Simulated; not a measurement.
# HfB: what changed settings do, part 2 of 2

The task: vary one input for HfB at random, run each variation, and where one fails, undo its changes one group at a time.

DFT PBE, scalar-relativistic, plane waves, PAW for the reference; the trials change it, as their inputs show.

These settings were drawn at random to show what each does; none of the numbers is a converged property of the crystal.

The input of step 2, to which the differences refer:

```yaml
crystal:
  lattice:
    - [0.0, 2.31, 2.31]
    - [2.31, 0.0, 2.31]
    - [2.31, 2.31, 0.0]
  atoms:
    - { symbol: Hf, position: [0.5, 0.5, 0.5] }
    - { symbol: B, position: [0.0, 0.0, 0.0] }
basis:
  ecutwfc: 420
kpoints:
  mp_grid: { grid: [8, 8, 8] }
hamiltonian:
  xc: pbe
scf:
  occupations: { method: gaussian, width: 0.1 }
output:
  forces: true
  stress: true
  eigenvalues: true
```

## Step 6: Trial 4

input.yaml: that of step 2 with these lines changed.

```diff
@@ -10,2 +10,3 @@
   ecutwfc: 420
+  ecutrho_ratio: 2
 kpoints:
@@ -16,2 +17,3 @@
   occupations: { method: gaussian, width: 0.1 }
+  max_iter: 59
 output:
```

Command:

```console
> dft run input.yaml --threads 1 --pin off --max-ram 1331MiB --backend cpu --events-out ev --progress --plain --runs-dir out
```

The program printed:

```text
Warning: basis.ecutrho_ratio = 2 (ecutrho = 840 eV) is below the records' recommended 1680 eV
settings of this run that can trade accuracy for cost: basis.ecutrho_ratio < 4. Do not mix this run's numbers with those of runs without the same settings; the input reference describes each key
Warning: RAYON_NUM_THREADS=1 ignored (pool sized by the plan → 1); use --threads N
Engine: dft, x86_64-unknown-linux-gnu
Pseudopotentials: kind: paw
Pseudopotential: Hf, paw, valence charge 26, recommended cutoff 420 eV (normal), Hf.paw
Pseudopotential: B, paw, valence charge 3, recommended cutoff 420 eV (normal), B.paw
Functional definition: PBE
  parameter kappa = 0.804
  parameter beta = 0.06672455060314922
  exchange = pbe_x(kappa = kappa, mu = beta*pi^2/3)
  correlation = pbe_c(beta = beta)
Crystal: 2 atoms, lattice volume = 24.653 Å³
Basis set: ecut = 420 eV, 531 PW (Γ), exchange–correlation on 36×36×36 points (8 copies of the dense FFT grid, shifted against one another)
Bands: 19, of which v1, the nominal top of the filled ones, is band 15 counted from 1 (14 counted from 0)
Symmetry: 48 space group operations
Space group: Fm-3m (ITA 225), of the structure as read, at distance tolerance 2.9e-5 Å
k-points: 29 of 512
Non-local potential: Hf, projectors of the file, l = 0: 3, l = 1: 2, l = 2: 2, l = 3: 3
Non-local potential: B, projectors of the file, l = 0: 2, l = 1: 2, l = 2: 1
PAW form: soft (Blöchl's): semilocal exchange-correlation on the pseudo side does not see the compensation charge
PAW one-centre angular grid: Hf, 590 points (default); XC on 64 Gauss nodes
PAW one-centre angular grid: B, 110 points (default); XC on 64 Gauss nodes
Initial density: superposition of atomic densities (neutral atoms: chi_scale 0, normalization atom), corrected by the library's trained network
Initial wavefunctions: pseudopotential atomic-orbital guess
Functional: x = pbe(κ = 0.804, μ = 0.2195149727645171), c = pbe(β = 0.06672455060314922)
SCF iter   1: F=—  HF=-15877.803195 eV  |F-HF|=—  |Δ(HF+E_count)|=         —  Δρ=2.41e-3  dr2=8.47e-4  ethr=1.77e-3  ⟨swp⟩=5.1  Hψ=2323  notcnv=0
preconditioner: auto → Kerker (q_TF=auto, 2.803 Å⁻¹)  [metal: Δε(μ)=0.072 eV  Ē_g=18.108 eV  σ=0.100 eV  W_gap=0.38  n_scr=14 (ndim 8)  ℏωp=38.9 eV  f_vac=0.000  D(μ)=1.50/eV (n_scr^D=14)]
SCF iter   2: F=—  HF=-15877.802984 eV  |F-HF|=—  |Δ(HF+E_count)|=   2.11e-4  Δρ=1.56e-3  dr2=4.05e-4  ethr=2.92e-6  ⟨swp⟩=2.2  Hψ=1119  notcnv=0
SCF iter   3: F=—  HF=-15877.803057 eV  |F-HF|=—  |Δ(HF+E_count)|=   7.30e-5  Δρ=5.87e-4  dr2=5.70e-5  ethr=1.40e-6  ⟨swp⟩=2.1  Hψ=934  notcnv=0
SCF iter   4: F=—  HF=-15877.802955 eV  |F-HF|=—  |Δ(HF+E_count)|=   1.02e-4  Δρ=2.05e-4  dr2=6.03e-6  ethr=1.97e-7  ⟨swp⟩=2.1  Hψ=943  notcnv=0
SCF iter   5: F=—  HF=-15877.802940 eV  |F-HF|=—  |Δ(HF+E_count)|=   1.52e-5  Δρ=5.32e-5  dr2=3.95e-7  ethr=2.08e-8  ⟨swp⟩=3.6  Hψ=1146  notcnv=0
SCF iter   6: F=—  HF=-15877.802938 eV  |F-HF|=—  |Δ(HF+E_count)|=   2.23e-6  Δρ=1.98e-5  dr2=6.45e-8  ethr=3.45e-10  ⟨swp⟩=7.2  Hψ=2948  notcnv=0
SCF iter   7: F=-15877.802938 eV  HF=-15877.802938 eV  |F-HF|=3.00e-8  |Δ(HF+E_count)|=   3.79e-7  Δρ=4.60e-6  dr2=3.22e-9  ethr=2.23e-10  ⟨swp⟩=5.0  Hψ=2124  notcnv=0
SCF 1 converged in 7 iterations: F = -15877.802938 eV  dr2 = 3.22e-9
SCF converged after 7 iterations
Free energy (F): -15877.802938 eV
Harris-Foulkes:  -15877.802938 eV  (|F-HF|=3.00e-8)
Internal energy: -15877.795484 eV  (E = F + TS)
E sigma→0 (E₀):  -15877.799211 eV
Entropy (-TS):   -0.007454 eV (-3.727 meV/atom)
Fermi energy:    19.723822 eV
--- Per-component energies (eV) ---
  E_band       = 120.998901
  E_kinetic    = 479.021243
  E_local      = -5013.079091  (includes V_loc(G=0)·N_el)
  E_nonlocal   = -1229.754647
  E_hartree    = 2389.054883
  E_xc         = -335.095369
  E_vxc        = -308.236508  (∫ρ·V_xc dr)
  E_paw        = -7008.647933  (= ΣΔE_a)
  E_vpaw       = 1414.933804  (= ΣTr[D̂ρ^β])
  E_aug_tail   = -0.000007  (compensation charges beyond the density's cutoff)
  E_ewald      = -5159.294563
  E_smearing   = -0.007454  (= −TS)
  E_closure    = -0.000000  (closes the sum)
  Σ components = -15877.802938   (vs F -15877.802938, Δ=0.00e0)
--- Forces (eV/Å), atoms counted from 1 ---
  atom   1  Hf    -0.00000000     0.00000000     0.00000000
  atom   2  B     -0.00000000     0.00000000    -0.00000000
  max |Σ_I F_I| component: 1.79e-25 eV/Å
--- Stress (GPa, compression-positive) ---
       29.868184       0.000000       0.000000
        0.000000      29.868184      -0.000000
        0.000000       0.000000      29.868184
  P = ⅓ Tr σ = 29.8682 GPa (298.682 kbar)
--- Band table (eV; the first three rows and the last of 29) ---
  k-point 0: bands = ["-40.2206", "-8.7222", "-8.7222", "-8.7222", "9.7920", "9.7928", "9.7928", "9.7928", "9.8838", "9.8838", "9.8838", "10.0941", "21.8285", "21.8285", "21.8285", "23.6997", "23.6997", "23.6997", "23.8458"]
  k-point 1: bands = ["-40.2140", "-8.8350", "-8.7336", "-8.7336", "9.7864", "9.7990", "9.8020", "9.8020", "9.8746", "9.8746", "9.8842", "10.5424", "20.5892", "21.1905", "21.1905", "22.6286", "22.6286", "24.2686", "26.4463"]
  k-point 2: bands = ["-40.1980", "-9.0976", "-8.7611", "-8.7611", "9.7771", "9.8170", "9.8237", "9.8237", "9.8551", "9.8551", "9.8852", "11.7412", "18.6869", "19.6343", "19.6343", "23.6695", "23.6695", "24.8611", "29.4719"]
  k-point 28: bands = ["-40.1600", "-9.1845", "-9.1845", "-8.9855", "9.8207", "9.8265", "9.8265", "9.8348", "9.8512", "9.8512", "9.8571", "14.0177", "18.3313", "18.3313", "18.3850", "25.1798", "25.1798", "27.5370", "27.6643"]
settings of this run that can trade accuracy for cost: basis.ecutrho_ratio < 4. Do not mix this run's numbers with those of runs without the same settings; the input reference describes each key
```

It took 1.6 s on 1 thread of an x86-64 CPU, shared host; peak memory 0.35 GiB.

The run converges in 7 SCF iterations on 29 irreducible k-points: energy 0.10 meV per atom below the reference, pressure 29.87 GPa, no gap on the mesh. It warns that the density cutoff lies under the recommended one.

## Step 7: Results

The summary covers parts 1 to 2.

```
trial                                                                               keys drawn  first outcome  set back  last run, energy against the reference (per atom)  its CPU time
    1           the structure, the wavefunction cutoff, the mixing, the grid and accuracy keys      converged      none                                            1102 eV         1.3 s
    2                                                           the Hubbard term, the k-points      converged      none                                                n/a         2.5 s
    3  the wavefunction cutoff, the occupations, the outputs asked, the grid and accuracy keys      converged      none                                          -1.02 meV         1.4 s
    4                                                                       the density cutoff      converged      none                                          -0.10 meV         1.6 s
```

Of the 4 drawn inputs in this table 4 converged at once. Energies (at zero smearing) are compared only where functional, U, dispersion, potentials, charge, fields and number of atoms are the reference's. Settings here are deliberately varied, not converged.
